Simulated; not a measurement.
# P: properties at the relaxed cell, part 3 of 4

Aim: for P, see whether it has a gap, which orbitals make up the states near it and how charge is shared, see how the gap depends on the functional and relax it again with other functionals.

DFT PBE+D3(BJ), scalar-relativistic, plane waves, PAW. The steps go on from the part before. Steps at another level of theory say so in their titles or inputs.

### 9 Relaxing with PBEsol

input.yaml reads:

```yaml
crystal:
  lattice:
    - [2.4072602641, 0.0, 0.0]
    - [0.0, 2.4072602641, 0.0]
    - [0.0, 0.0, 2.407368609]
  atoms:
    - { symbol: P, position: [0.0, 0.0, 0.0] }
basis:
  ecutwfc: 420
kpoints:
  mp_grid: { grid: [18, 18, 18] }
hamiltonian:
  xc: pbesol
scf:
  occupations: { method: gaussian, width: 0.1 }
output:
  forces: true
  stress: true
  eigenvalues: true
relax:
  adjacent_minimum: "off"
  f_tol: 0.005
  max_steps: 50
  cell: { stress_tol: 0.05 }
```

On the command line:

```bash
dft run input.yaml --threads 1 --pin off --max-ram 2560MiB --backend cpu --events-out ev --progress --plain --runs-dir out
```

Standard output:

```text
Warning: 32 symmetry operations that the atoms keep within the bar at which the run's group was sought (crystal.symmetry.tolerance 1.0e-5, or twice it) were not taken beside the 16 unitary ones that the detection took (of a slab, those that keep its plane). If the more symmetric cell is meant, write the vectors of crystal.lattice to more decimals, or, with the positions in fractional coordinates, give it by lengths and angles (which lays the cell in the standard orientation, to which the deck's other Cartesian keys then refer), with the lengths that are meant to be equal typed equal, the angles likewise, and each angle that the symmetry fixes typed at its exact value (of a frozen-density pass: in the run whose state it reads). The detection then takes those 32 too, where the atoms keep them as a group. The lattice (crystal.lattice as typed, or as saved on a frozen-density pass laid at its state's geometry) misses each of them by more than the tolerance, the farthest off changing a squared length by the fraction 9.0e-5. The run does not impose them: its cell is that one, or, where this deck is also told that its lattice was moved onto its group, that cell laid onto the operations that were taken. If the cell is strained on purpose, what lies past the tolerance is rightly left out.
Warning: RAYON_NUM_THREADS=1 ignored (pool sized by the plan → 1); use --threads N
Engine: dft, aarch64-unknown-linux-gnu
Pseudopotentials: kind: paw
Pseudopotential: P, paw, valence charge 5, recommended cutoff 420 eV (normal), P.paw
Functional definition: PBEsol
  exchange = pbesol_x
  correlation = pbesol_c
Crystal: 1 atoms, lattice volume = 13.950 Å³
Basis set: ecut = 420 eV, 257 PW (Γ), exchange–correlation on 36×36×36 points (8 copies of the dense FFT grid, shifted against one another)
Bands: 7, of which v1, the nominal top of the filled ones, is band 3 counted from 1 (2 counted from 0)
Symmetry: 16 space group operations
Space group: P4/mmm (ITA 123), of the structure as read, at distance tolerance 2.4e-5 Å
k-points: 550 of 5832
Non-local potential: P, projectors of the file, l = 0: 2, l = 1: 2, l = 2: 2
PAW form: soft (Blöchl's): semilocal exchange-correlation on the pseudo side does not see the compensation charge
PAW frozen core: P, regenerated for the run's functional, and the local potential with it (the file was generated under x = pbe(κ = 0.804, μ = 0.2195149727645171), c = pbe(β = 0.06672455060314922))
PAW one-centre angular grid: P, 110 points (default); XC on 64 Gauss nodes
Initial density: superposition of atomic densities (neutral atoms: chi_scale 0, normalization atom), corrected by the library's trained network
Initial wavefunctions: pseudopotential atomic-orbital guess
Functional: x = pbesol(κ = 0.804, μ = 0.12345679012345678), c = pbesol(β = 0.046)
SCF iter   1: F=—  HF=-740.050982 eV  |F-HF|=—  |Δ(HF+E_count)|=         —  Δρ=1.40e-3  dr2=9.78e-5  ethr=1.77e-3  ⟨swp⟩=6.0  Hψ=35445  notcnv=0
preconditioner: auto → none  [insulator: Δε(μ)=0.111 eV  Ē_g=16.133 eV  σ=0.100 eV  W_gap=0.57  n_scr=0 (ndim 8)  ℏωp=22.2 eV  f_vac=0.000  D(μ)=0.37/eV (n_scr^D=0)  ε∞_Penn≈2.9]
SCF iter   2: F=—  HF=-740.051007 eV  |F-HF|=—  |Δ(HF+E_count)|=   2.48e-5  Δρ=7.61e-4  dr2=3.85e-5  ethr=1.96e-6  ⟨swp⟩=2.1  Hψ=9380  notcnv=0
SCF iter   3: F=—  HF=-740.051029 eV  |F-HF|=—  |Δ(HF+E_count)|=   2.21e-5  Δρ=2.21e-4  dr2=8.00e-6  ethr=7.71e-7  ⟨swp⟩=2.0  Hψ=4999  notcnv=0
SCF iter   4: F=—  HF=-740.051025 eV  |F-HF|=—  |Δ(HF+E_count)|=   3.41e-6  Δρ=7.75e-5  dr2=9.47e-7  ethr=1.60e-7  ⟨swp⟩=2.0  Hψ=4956  notcnv=0
iter 5 did not close the SCF: its close was put off for the readings that it lacked (scf_convergence_deferred on its scf_iter line)
SCF iter   5: F=-740.051025 eV  HF=-740.051025 eV  |F-HF|=6.70e-9  |Δ(HF+E_count)|=   4.63e-7  Δρ=8.32e-6  dr2=1.23e-8  ethr=1.89e-8  ⟨swp⟩=2.4  Hψ=4998  notcnv=0
SCF iter   6: F=-740.051025 eV  HF=-740.051025 eV  |F-HF|=9.23e-10  |Δ(HF+E_count)|=   4.17e-9  Δρ=3.09e-6  dr2=1.68e-9  ethr=2.46e-10  ⟨swp⟩=3.1  Hψ=18032  notcnv=0
SCF 1 converged in 6 iterations: F = -740.051025 eV  dr2 = 1.68e-9
relax step   1: F+E_penalty+E_count = -740.05102499 eV  Δ(F+E_penalty+E_count) = +0.000e0 eV  max|allowed force component| = 0.000e0 eV/Å  Δτ_max = 0.0000 Å  P = +2.108 GPa  Ω = 13.950 Å³  (6 SCF iters, dr2 threshold 1.00e-7 eV, accepted)
Crystal: 1 atoms, lattice volume = 14.085 Å³
Initial density: handed on by an earlier stage of this run
Initial wavefunctions: those handed on with the density
iter 1 solved again at ethr=7.31e-7 eV; its pass at ethr=3.10e-3 eV (dr2=3.65e-5 eV) is discarded
SCF iter   1: F=—  HF=-740.052261 eV  |F-HF|=—  |Δ(HF+E_count)|=         —  Δρ=5.71e-4  dr2=3.73e-5  ethr=7.31e-7  ⟨swp⟩=2.5  Hψ=36185  notcnv=0
preconditioner: auto → none  [metal: Δε(μ)=0.070 eV  Ē_g=16.048 eV  σ=0.100 eV  W_gap=0.38  n_scr=0 (ndim 8)  ℏωp=22.1 eV  f_vac=0.000  D(μ)=0.40/eV (n_scr^D=0)]
SCF iter   2: F=—  HF=-740.052252 eV  |F-HF|=—  |Δ(HF+E_count)|=   9.16e-6  Δρ=2.71e-4  dr2=7.60e-6  ethr=7.31e-7  ⟨swp⟩=1.0  Hψ=3850  notcnv=0
SCF iter   3: F=-740.052251 eV  HF=-740.052251 eV  |F-HF|=2.17e-9  |Δ(HF+E_count)|=   9.82e-7  Δρ=1.52e-5  dr2=2.00e-8  ethr=2.00e-9  ⟨swp⟩=5.0  Hψ=20321  notcnv=0
SCF 2 converged in 3 iterations: F = -740.052251 eV  dr2 = 2.00e-8
relax step   2: F+E_penalty+E_count = -740.05225118 eV  Δ(F+E_penalty+E_count) = -1.226e-3 eV  max|allowed force component| = 0.000e0 eV/Å  Δτ_max = 0.0000 Å  P = +0.909 GPa  Ω = 14.085 Å³  energy of the carried Pulay correction = -3.258e-5 eV  (3 SCF iters, dr2 threshold 1.00e-7 eV, accepted)
Crystal: 1 atoms, lattice volume = 14.190 Å³
iter 1 solved again at ethr=4.23e-7 eV; its pass at ethr=3.10e-3 eV (dr2=2.11e-5 eV) is discarded
SCF iter   1: F=—  HF=-740.052552 eV  |F-HF|=—  |Δ(HF+E_count)|=         —  Δρ=4.44e-4  dr2=2.16e-5  ethr=4.23e-7  ⟨swp⟩=2.5  Hψ=36192  notcnv=0
preconditioner: auto → none  [metal: Δε(μ)=0.089 eV  Ē_g=15.983 eV  σ=0.100 eV  W_gap=0.46  n_scr=0 (ndim 8)  ℏωp=22.0 eV  f_vac=0.000  D(μ)=0.42/eV (n_scr^D=0)]
SCF iter   2: F=—  HF=-740.052546 eV  |F-HF|=—  |Δ(HF+E_count)|=   6.18e-6  Δρ=2.14e-4  dr2=4.61e-6  ethr=4.23e-7  ⟨swp⟩=1.0  Hψ=3850  notcnv=0
SCF iter   3: F=-740.052545 eV  HF=-740.052545 eV  |F-HF|=1.44e-9  |Δ(HF+E_count)|=   4.59e-7  Δρ=9.61e-6  dr2=8.01e-9  ethr=2.00e-9  ⟨swp⟩=4.9  Hψ=20029  notcnv=0
SCF 3 converged in 3 iterations: F = -740.052545 eV  dr2 = 8.01e-9
relax step   3: F+E_penalty+E_count = -740.05254529 eV  Δ(F+E_penalty+E_count) = -2.941e-4 eV  max|allowed force component| = 0.000e0 eV/Å  Δτ_max = 0.0000 Å  P = +0.079 GPa  Ω = 14.190 Å³  energy of the carried Pulay correction = -5.750e-5 eV  (3 SCF iters, dr2 threshold 1.00e-7 eV, accepted)
Crystal: 1 atoms, lattice volume = 14.200 Å³
iter 1 solved again at ethr=4.80e-9 eV; its pass at ethr=3.10e-3 eV (dr2=2.40e-7 eV) is discarded
SCF iter   1: F=—  HF=-740.052549 eV  |F-HF|=—  |Δ(HF+E_count)|=         —  Δρ=4.82e-5  dr2=2.45e-7  ethr=4.80e-9  ⟨swp⟩=2.6  Hψ=36147  notcnv=0
preconditioner: auto → none  [metal: Δε(μ)=0.088 eV  Ē_g=15.977 eV  σ=0.100 eV  W_gap=0.46  n_scr=0 (ndim 8)  ℏωp=22.0 eV  f_vac=0.000  D(μ)=0.42/eV (n_scr^D=0)]
SCF iter   2: F=—  HF=-740.052545 eV  |F-HF|=—  |Δ(HF+E_count)|=   3.38e-6  Δρ=2.36e-5  dr2=5.55e-8  ethr=4.80e-9  ⟨swp⟩=1.0  Hψ=3850  notcnv=0
SCF iter   3: F=-740.052545 eV  HF=-740.052545 eV  |F-HF|=2.36e-11  |Δ(HF+E_count)|=   2.22e-9  Δρ=7.33e-7  dr2=4.61e-11  ethr=3.14e-10  ⟨swp⟩=4.7  Hψ=14511  notcnv=0
SCF 4 converged in 3 iterations: F = -740.052545 eV  dr2 = 4.61e-11
relax step   4: F+E_penalty+E_count = -740.05254539 eV  Δ(F+E_penalty+E_count) = -1.022e-7 eV  max|allowed force component| = 0.000e0 eV/Å  Δτ_max = 0.0000 Å  P = +0.001 GPa  Ω = 14.200 Å³  energy of the carried Pulay correction = -5.986e-5 eV  (3 SCF iters, dr2 threshold 1.57e-8 eV, accepted)
Initial wavefunctions: pseudopotential atomic-orbital guess (no wavefunctions were taken with the density)
iter 1 solved again at ethr=2.05e-7 eV; its pass at ethr=3.10e-3 eV (dr2=1.03e-5 eV) is discarded
SCF iter   1: F=—  HF=-740.052616 eV  |F-HF|=—  |Δ(HF+E_count)|=         —  Δρ=1.83e-5  dr2=3.74e-9  ethr=2.05e-7  ⟨swp⟩=3.2  Hψ=46791  notcnv=0
eigensolver tolerance schedule: the retry pair's looser diagonalisation over-reported the residual by 2743.35 of it (diagonalisation noise at 0.22 of the residual, at the tolerance the schedule requests for it); recorded, not acted on — ethr = c·dr2/N_el stays at c = 1.0e-1
SCF iter   2: F=—  HF=-740.052613 eV  |F-HF|=—  |Δ(HF+E_count)|=   3.16e-6  Δρ=9.28e-6  dr2=9.72e-10  ethr=7.47e-11  ⟨swp⟩=2.3  Hψ=5363  notcnv=0
SCF iter   3: F=-740.052613 eV  HF=-740.052613 eV  |F-HF|=1.14e-13  |Δ(HF+E_count)|=   8.28e-9  Δρ=1.43e-7  dr2=1.03e-12  ethr=1.00e-12  ⟨swp⟩=5.4  Hψ=22234  notcnv=0
SCF 5 converged in 3 iterations: F = -740.052613 eV  dr2 = 1.03e-12
relax step   5: F+E_penalty+E_count = -740.05261275 eV  Δ(F+E_penalty+E_count) = -6.736e-5 eV  max|allowed force component| = 0.000e0 eV/Å  Δτ_max = 0.0000 Å  P = +0.011 GPa  Ω = 14.200 Å³  stress off target by 1.17e-2 GPa  SCF on the basis re-selected at this cell (its energy is not comparable with the rows above)  (3 SCF iters)
basis re-selected at this cell: Δ(F+E_penalty+E_count) = -6.736e-5 eV, ΔP = +0.010 GPa vs the last step (what re-selecting the basis moved, of the pressure what is left beyond the Pulay correction that the steps carried, after the strain that the cell walked since its last selection, with what the two solves' SCF thresholds leave and, on support functions, any second-order correction that the steps lacked; it is no measure of the basis error at this ecutwfc). This SCF's stress stands 1.17e-2 GPa from its target on what of the cell is left free (relax.cell.stress_tol is 5.00e-2 GPa) and its largest allowed force component is 0.00e0 eV/Å (relax.f_tol is 5.00e-3 eV/Å): within both
SCF converged after 3 iterations
Free energy (F): -740.052613 eV
Harris-Foulkes:  -740.052613 eV  (|F-HF|=1.14e-13)
Internal energy: -740.050506 eV  (E = F + TS)
E sigma→0 (E₀):  -740.051559 eV
Entropy (-TS):   -0.002107 eV (-2.107 meV/atom)
Fermi energy:    11.264945 eV
--- Per-component energies (eV) ---
  E_band       = 22.566252
  E_kinetic    = 72.069479
  E_local      = -24.090758  (includes V_loc(G=0)·N_el)
  E_nonlocal   = 33.476527
  E_hartree    = 5.374283
  E_xc         = -62.028805
  E_vxc        = -62.088432  (∫ρ·V_xc dr)
  E_paw        = -553.998166  (= ΣΔE_a)
  E_vpaw       = -7.549131  (= ΣTr[D̂ρ^β])
  E_aug_tail   = 0.000003  (compensation charges beyond the density's cutoff)
  E_ewald      = -210.899166
  E_core_change = 0.046096  (= ΣΔE_core)
  E_smearing   = -0.002107  (= −TS)
  E_closure    = -0.000000  (closes the sum)
  Σ components = -740.052613   (vs F -740.052613, Δ=0.00e0)
--- Forces (eV/Å), atoms counted from 1 ---
  atom   1  P     -0.00000000     0.00000000     0.00000000
  max |Σ_I F_I| component: 4.81e-35 eV/Å
--- Stress (GPa, compression-positive) ---
        0.011740       0.000000       0.000000
        0.000000       0.011740       0.000000
        0.000000       0.000000       0.010343
  P = ⅓ Tr σ = 0.0113 GPa (0.113 kbar)
--- Band table (eV; the first three rows and the last of 550) ---
  k-point 0: bands = ["-5.4123", "16.4987", "16.4992", "16.4992", "18.0420", "18.0421", "25.7186"]
  k-point 1: bands = ["-5.3403", "15.0459", "16.5560", "16.5560", "18.0988", "19.3985", "25.9668"]
  k-point 2: bands = ["-5.1251", "13.0300", "16.7253", "16.7253", "18.2667", "21.0770", "26.7453"]
  k-point 549: bands = ["9.1602", "9.1602", "9.1604", "10.0083", "15.8482", "15.8484", "15.8484"]
--- Relaxed structure (4 steps of the walk, 4 accepted, 1 SCFs on fresh bases) ---
  F+E_penalty+E_count = -740.05261275 eV   max|allowed force component| = 0.000e0 eV/Å   (the final SCF, on the basis selected at the relaxed cell)
  cell:  # Å, volume = 14.1996 Å³
    - [2.4215318978647704, 4.8147526286363213e-35, 0.0]
    - [4.8147526286363213e-35, 2.4215318978647704, 0.0]
    - [0.0, 0.0, 2.421559124651605]
  atoms:
    - { symbol: P, position: [0.0, 0.0, 0.0] }
```

Run time: 27 s. Hardware: 1 thread of Arm Neoverse V1, shared host; peak memory 0.35 GiB.

Step by step:

| step | energy from step 1 (eV/cell) | largest force component (eV/Å) | pressure (GPa) | volume (Å³) |
| --- | --- | --- | --- | --- |
| 1 | 0.0000 | 0.0000 | 2.11 | 13.95 |
| 2 | -0.0012 | 0.0000 | 0.91 | 14.09 |
| 3 | -0.0015 | 0.0000 | 0.08 | 14.19 |
| 4 | -0.0015 | 0.0000 | 0.00 | 14.20 |
| 5 | -0.0016 | 0.0000 | 0.01 | 14.20 |

Step 1 is the start. Step 5 repeats the geometry before it on a plane-wave basis chosen anew for that cell, so its energy need not be comparable with the rows above.

|  | before | after | change |
| --- | --- | --- | --- |
| a (Å) | 2.407 | 2.422 | +0.6 % |
| b (Å) | 2.407 | 2.422 | +0.6 % |
| c (Å) | 2.407 | 2.422 | +0.6 % |
| volume (Å³/atom) | 13.95 | 14.20 | +1.8 % |
| shortest distance (Å) | 2.407 | 2.422 | +0.6 % |
| space group (0.01 Å) | Pm-3m | Pm-3m | same |

[end of part 3 of 4]
